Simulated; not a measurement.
**AlGeH₅ (singlet): correlated methods under varied settings at distance Ge1–Al2 = 2.982 Å**

Aim: run AlGeH₅ (singlet) at one geometry under a spread of methods and options, and see what each costs and gives.

Computed with an electronic-structure code, Gaussian basis. Level: the settings change from run to run.

19 further runs of the same task are left out: 2 for a mislabelled method, 11 that didn't finish, 6 set aside as unsound or not needed.

**1. What is computed**

The geometry derives from a PBE0/def2-TZVP stationary point (not a proven minimum). One bond is set to the value named and the two fragments are kept rigid. No spin-orbit coupling is included. The filled d shell of Ge may be among the frozen orbitals whatever the setting's name suggests; the logs give the count.

7 atoms, charge 0, spin multiplicity 1.

Atoms are counted from 1 here; the program's logs count them from 0.

Bond lengths: Ge1–H3 1.541 Å, Ge1–H4 1.543 Å, Ge1–H5 1.543 Å, Al2–H6 1.588 Å, Al2–H7 1.588 Å. Angles: H3–Ge1–H4 106.9°, H3–Ge1–H5 106.9°, H4–Ge1–H5 106.0°, H6–Al2–H7 119.3°.

Geometry (Å):

```xyz
7
charge 0, multiplicity 1
Ge    0.00000    0.00089    0.82482
Al    0.00000    0.00104   -2.15718
H     0.00000    1.40902    1.44976
H     1.23274   -0.73876    1.38589
H    -1.23274   -0.73876    1.38589
H     0.00000    1.35819   -2.98121
H     0.00000   -1.38190   -2.93794
```

**2. MP2 on RHF/cc-pVDZ**

File in.yaml:

```yaml
crystal:
  periodic: [false, false, false]
  atoms:
    - {symbol: Ge, position_ang: [0.000000, 0.000892, 0.824822]}
    - {symbol: Al, position_ang: [0.000000, 0.001043, -2.157178]}
    - {symbol: H, position_ang: [0.000000, 1.409018, 1.449756]}
    - {symbol: H, position_ang: [1.232737, -0.738758, 1.385893]}
    - {symbol: H, position_ang: [-1.232737, -0.738758, 1.385893]}
    - {symbol: H, position_ang: [0.000000, 1.358193, -2.981207]}
    - {symbol: H, position_ang: [0.000000, -1.381896, -2.937936]}
basis:
  gaussian: {orbitals: cc-pVDZ}
magnetization: {spin_polarized: false}
hamiltonian: {pseudopotentials: {relativity: scalar}}
correlation: {method: mp2, electrons: outside_noble_gas}
scf: {lower_state_search: light}
```

On the command line:

```console
dft run in.yaml --threads 1 --pin off --events-out ev --progress --plain --max-ram 2393MiB
```

The program printed:

```text
Functional definition: HF
  name "HF"
  cite "Fock, Z. Phys. 61, 126 (1930) doi:10.1007/BF01340294"
  parent pbe
  exchange = exact_x
  correlation = 0
721 factors; integrals over basis functions are off by at most 1.0e-3 eV
mean field evaluation 1: about -63609.1656 eV, gradient 1.1e1 eV
mean field evaluation 2: about -63609.1679 eV, gradient 1.1e1 eV
mean field evaluation 4: about -63610.0490 eV, gradient 5.9e-1 eV
mean field evaluation 8: about -63610.0514 eV, gradient 1.2e-4 eV
mean field -63610.05137837 eV, -2337.6262717136 hartree, gradient 1.5e-6 eV, S^2 0.000000; 0 other end points of the search recorded, 0 dependent functions left out
19 core orbitals not correlated: weight in the atoms' cores, before any rotation towards them, 0.999 or more for the frozen orbitals, at most 0.000 for the correlated occupied ones
reference -63610.05137837 eV, -2337.6262717136 hartree; 6, 6 occupied and 45, 45 virtual orbitals, 721 factors
second order -4.61578223 eV of doubles, -0.00000000 eV of singles
Total energy: -63614.66716060 eV, -2337.7958985819 hartree
Relativity: scalar
```

Wall time 0.48 s (1 thread of AMD EPYC 9R45, shared host).

**3. HF/6-31G**

in.yaml, as its differences from that of step 2:

```diff
@@ -11,6 +11,5 @@
 basis:
-  gaussian: {orbitals: cc-pVDZ}
-magnetization: {spin_polarized: false}
-hamiltonian: {pseudopotentials: {relativity: scalar}}
-correlation: {method: mp2, electrons: outside_noble_gas}
-scf: {lower_state_search: light}
+  gaussian: {orbitals: 6-31G}
+magnetization: {spin_polarized: true, initial_magnetization: 0}
+hamiltonian: {xc: hf}
+output: {orbitals: {seedname: orbitals}}
```

The command is unchanged.

The program printed:

```text
Functional definition: HF
  name "HF"
  cite "Fock, Z. Phys. 61, 126 (1930) doi:10.1007/BF01340294"
  parent pbe
  exchange = exact_x
  correlation = 0
548 factors; integrals over basis functions are off by at most 4.3e-4 eV
mean field evaluation 1: about -63123.1594 eV, gradient 6.9e0 eV
mean field evaluation 2: about -63123.1624 eV, gradient 6.9e0 eV
mean field evaluation 4: about -63123.7826 eV, gradient 5.6e-1 eV
mean field evaluation 8: about -63123.7850 eV, gradient 2.1e-4 eV
mean field -63123.78497139 eV, -2319.7563108603 hartree, gradient 7.2e-6 eV, S^2 0.000000; 0 other end points of the search recorded, 0 dependent functions left out
reference -63123.78497139 eV, -2319.7563108603 hartree; 25, 25 occupied and 27, 27 virtual orbitals, 548 factors
Total energy: -63123.78497139 eV, -2319.7563108603 hartree
```

It took 0.39 s on 1 thread of AMD EPYC 9R45, shared host.

From the report: ⟨S²⟩ of the determinant 0.000 (pure singlet: 0.00).

**4. BCCD(T) on RHF/cc-pVDZ**

in.yaml, as its differences from that of step 3:

```diff
@@ -11,5 +11,4 @@
 basis:
-  gaussian: {orbitals: 6-31G}
-magnetization: {spin_polarized: true, initial_magnetization: 0}
-hamiltonian: {xc: hf}
-output: {orbitals: {seedname: orbitals}}
+  gaussian: {orbitals: cc-pVDZ}
+magnetization: {spin_polarized: false}
+correlation: {method: bccd_t, electrons: valence}
```

Same command.

The program printed, shortened:

```text
Functional definition: HF
  name "HF"
  cite "Fock, Z. Phys. 61, 126 (1930) doi:10.1007/BF01340294"
  parent pbe
[...]
721 factors; integrals over basis functions are off by at most 1.0e-3 eV
[...]
mean field -63133.62364585 eV, -2320.1178754777 hartree, gradient 1.3e-6 eV, S^2 0.000000; 0 other end points of the search recorded, 0 dependent functions left out
14 core orbitals not correlated: weight in the atoms' cores, before any rotation towards them, 1.000 or more for the frozen orbitals, at most 0.000 for the correlated occupied ones
reference -63133.62364585 eV, -2320.1178754777 hartree; 11, 11 occupied and 45, 45 virtual orbitals, 721 factors
second order -5.15693121 eV of doubles, -0.00000000 eV of singles
cycle   1  -6.02660065 eV  change   -8.7e-1 eV  update   7.6e-2
[...]
cycle   8  -6.37310677 eV  change   -2.6e-5 eV  update   2.4e-5
perturbative correction -0.16790199 eV, -0.0061702844 hartree
Total energy: -63140.16465461 eV, -2320.3582531162 hartree
```

Run time: 1 s. Hardware: 1 thread of AMD EPYC 9R45, shared host.

From the report: correlation -6.5410 eV; largest double amplitude 0.09.

**5. HF/6-31G**

in.yaml, as its differences from that of step 4:

```diff
@@ -11,4 +11,5 @@
 basis:
-  gaussian: {orbitals: cc-pVDZ}
-magnetization: {spin_polarized: false}
-correlation: {method: bccd_t, electrons: valence}
+  gaussian: {orbitals: 6-31G}
+magnetization: {spin_polarized: true, initial_magnetization: 0}
+hamiltonian: {xc: hf}
+output: {forces: true, orbitals: {seedname: orbitals}}
```

Same command.

The program printed, shortened:

```text
Functional definition: HF
  name "HF"
  cite "Fock, Z. Phys. 61, 126 (1930) doi:10.1007/BF01340294"
  parent pbe
[...]
548 factors; integrals over basis functions are off by at most 4.3e-4 eV
[...]
mean field -63123.78497139 eV, -2319.7563108603 hartree, gradient 7.2e-6 eV, S^2 0.000000; 0 other end points of the search recorded, 0 dependent functions left out
[...]
reference -63123.78497139 eV, -2319.7563108603 hartree; 25, 25 occupied and 27, 27 virtual orbitals, 548 factors
Total energy: -63123.78497139 eV, -2319.7563108603 hartree
Atom 0 at     0.000000     0.000892     0.824822 Å, force     0.000000    -0.083830    -1.560927 eV/Å
Atom 1 at     0.000000     0.001043    -2.157178 Å, force     0.000000     0.010075     1.977803 eV/Å
Atom 2 at     0.000000     1.409018     1.449756 Å, force     0.000000     0.064943    -0.148553 eV/Å
Atom 3 at     1.232737    -0.738758     1.385893 Å, force     0.049569     0.001694    -0.128951 eV/Å
Atom 4 at    -1.232737    -0.738758     1.385893 Å, force    -0.049569     0.001694    -0.128951 eV/Å
Atom 5 at     0.000000     1.358193    -2.981207 Å, force    -0.000000     0.174519    -0.004307 eV/Å
Atom 6 at     0.000000    -1.381896    -2.937936 Å, force    -0.000000    -0.169095    -0.006113 eV/Å
Dipole moment:    -0.000000     0.009896    -0.246637 e Å
```

It took 0.6 s on 1 thread of AMD EPYC 9R45, shared host.

From the report: ⟨S²⟩ of the determinant 0.000 (pure singlet: 0.00).

**6. CCSD on RHF/6-31G**

in.yaml, as its differences from that of step 5:

```diff
@@ -11,5 +11,5 @@
 basis:
-  gaussian: {orbitals: 6-31G}
-magnetization: {spin_polarized: true, initial_magnetization: 0}
-hamiltonian: {xc: hf}
-output: {forces: true, orbitals: {seedname: orbitals}}
+  gaussian: {orbitals: 6-31G, point_charges: [{charge: -0.50, position_ang: [3.781, 0.914, 0.393]}]}
+magnetization: {spin_polarized: false}
+correlation: {method: ccsd, electrons: valence}
+scf: {lower_state_search: off}
```

Same command.

The program printed, shortened:

```text
Functional definition: HF
  name "HF"
  cite "Fock, Z. Phys. 61, 126 (1930) doi:10.1007/BF01340294"
  parent pbe
[...]
550 factors; integrals over basis functions are off by at most 4.3e-4 eV
[...]
mean field -63123.87838894 eV, -2319.7597438921 hartree, gradient 1.8e-6 eV, S^2 0.000000; 0 other end points of the search recorded, 0 dependent functions left out
14 core orbitals not correlated: weight in the atoms' cores, before any rotation towards them, 1.000 or more for the frozen orbitals, at most 0.000 for the correlated occupied ones
reference -63123.87838894 eV, -2319.7597438921 hartree; 11, 11 occupied and 27, 27 virtual orbitals, 550 factors
second order -6.85734900 eV of doubles, -0.00000000 eV of singles
cycle   1  -7.05385722 eV  change   -2.0e-1 eV  update   7.7e-2
[...]
cycle   9  -7.46542870 eV  change   -9.5e-6 eV  update   1.1e-5
Total energy: -63131.34381764 eV, -2320.0340933366 hartree
Checks for a lower state left out: stability, starts, cluster_reference, orbital_swaps, neighbouring_geometries, increment
```

Wall time 0.42 s (1 thread of AMD EPYC 9R45, shared host).

From the report: correlation -7.4654 eV; T1 0.008; largest double amplitude 0.10.

**7. BCCD on UHF/cc-pVDZ**

in.yaml, as its differences from that of step 6:

```diff
@@ -11,5 +11,4 @@
 basis:
-  gaussian: {orbitals: 6-31G, point_charges: [{charge: -0.50, position_ang: [3.781, 0.914, 0.393]}]}
-magnetization: {spin_polarized: false}
-correlation: {method: ccsd, electrons: valence}
-scf: {lower_state_search: off}
+  gaussian: {orbitals: cc-pVDZ}
+magnetization: {spin_polarized: true, initial_magnetization: 0}
+correlation: {method: bccd, electrons: outside_noble_gas}
```

The command is unchanged.

The program printed, shortened:

```text
Functional definition: HF
  name "HF"
  cite "Fock, Z. Phys. 61, 126 (1930) doi:10.1007/BF01340294"
  parent pbe
[...]
721 factors; integrals over basis functions are off by at most 1.0e-3 eV
[...]
mean field -63133.62364585 eV, -2320.1178754777 hartree, gradient 1.0e-6 eV, S^2 0.000000; 1 other end points of the search recorded, 0 dependent functions left out
determinant -63133.62364585 eV, -2320.1178754777 hartree, with singles and doubles -63139.46737562 eV, -2320.3326285859 hartree
determinant -63130.45435713 eV, -2320.0014062656 hartree, with singles and doubles -63136.05379468 eV, -2320.2071818001 hartree
19 core orbitals not correlated: weight in the atoms' cores, before any rotation towards them, 0.999 or more for the frozen orbitals, at most 0.000 for the correlated occupied ones
reference -63133.62364585 eV, -2320.1178754777 hartree; 6, 6 occupied and 45, 45 virtual orbitals, 721 factors
second order -4.60325753 eV of doubles, -0.00000000 eV of singles
cycle   1  -5.84063736 eV  change    3.1e-3 eV  update   2.2e-3
[...]
cycle   6  -5.84011349 eV  change    9.7e-7 eV  update   5.5e-6
Total energy: -63139.46375934 eV, -2320.3324956899 hartree
```

Wall time 2.3 s (1 thread of AMD EPYC 9R45, shared host).

From the report: ⟨S²⟩ of the determinant 0.000 (pure singlet: 0.00); correlation -5.8401 eV; largest double amplitude 0.09.

**8. All runs side by side**

Where basis and cores are those of an earlier RCCSDT(Q)/cc-pVDZ run (-63139.6317 eV), and the state is the same kind, the miss against it is given.

| level | correlated | functions | energy (eV) | from RCCSDT(Q) (meV) | time |
| --- | --- | --- | --- | --- | --- |
| MP2 on RHF/cc-pVDZ (relativity set) | outside noble gas | 70 | -63614.6672 |  | 0.48 s |
| HF/6-31G |  | 52 | -63123.7850 |  | 0.39 s |
| BCCD(T) on RHF/cc-pVDZ | valence | 70 | -63140.1647 |  | 1 s |
| HF/6-31G |  | 52 | -63123.7850 |  | 0.6 s |
| CCSD on RHF/6-31G (beside a point charge) | valence | 52 | -63131.3438 |  | 0.42 s |
| BCCD on UHF/cc-pVDZ | outside noble gas | 70 | -63139.4638 | 167.9 | 2.3 s |

**9. Summary of results**

```
quantity                       value
    runs                           6
quickest            HF/6-31G, 0.39 s
 slowest  BCCD on UHF/cc-pVDZ, 2.3 s
```

Total energies in different bases, with other cores or another treatment of relativity can't be set against each other. BCCD on UHF/cc-pVDZ took 6 times as long as HF/6-31G; the jobs differ in more than the method.
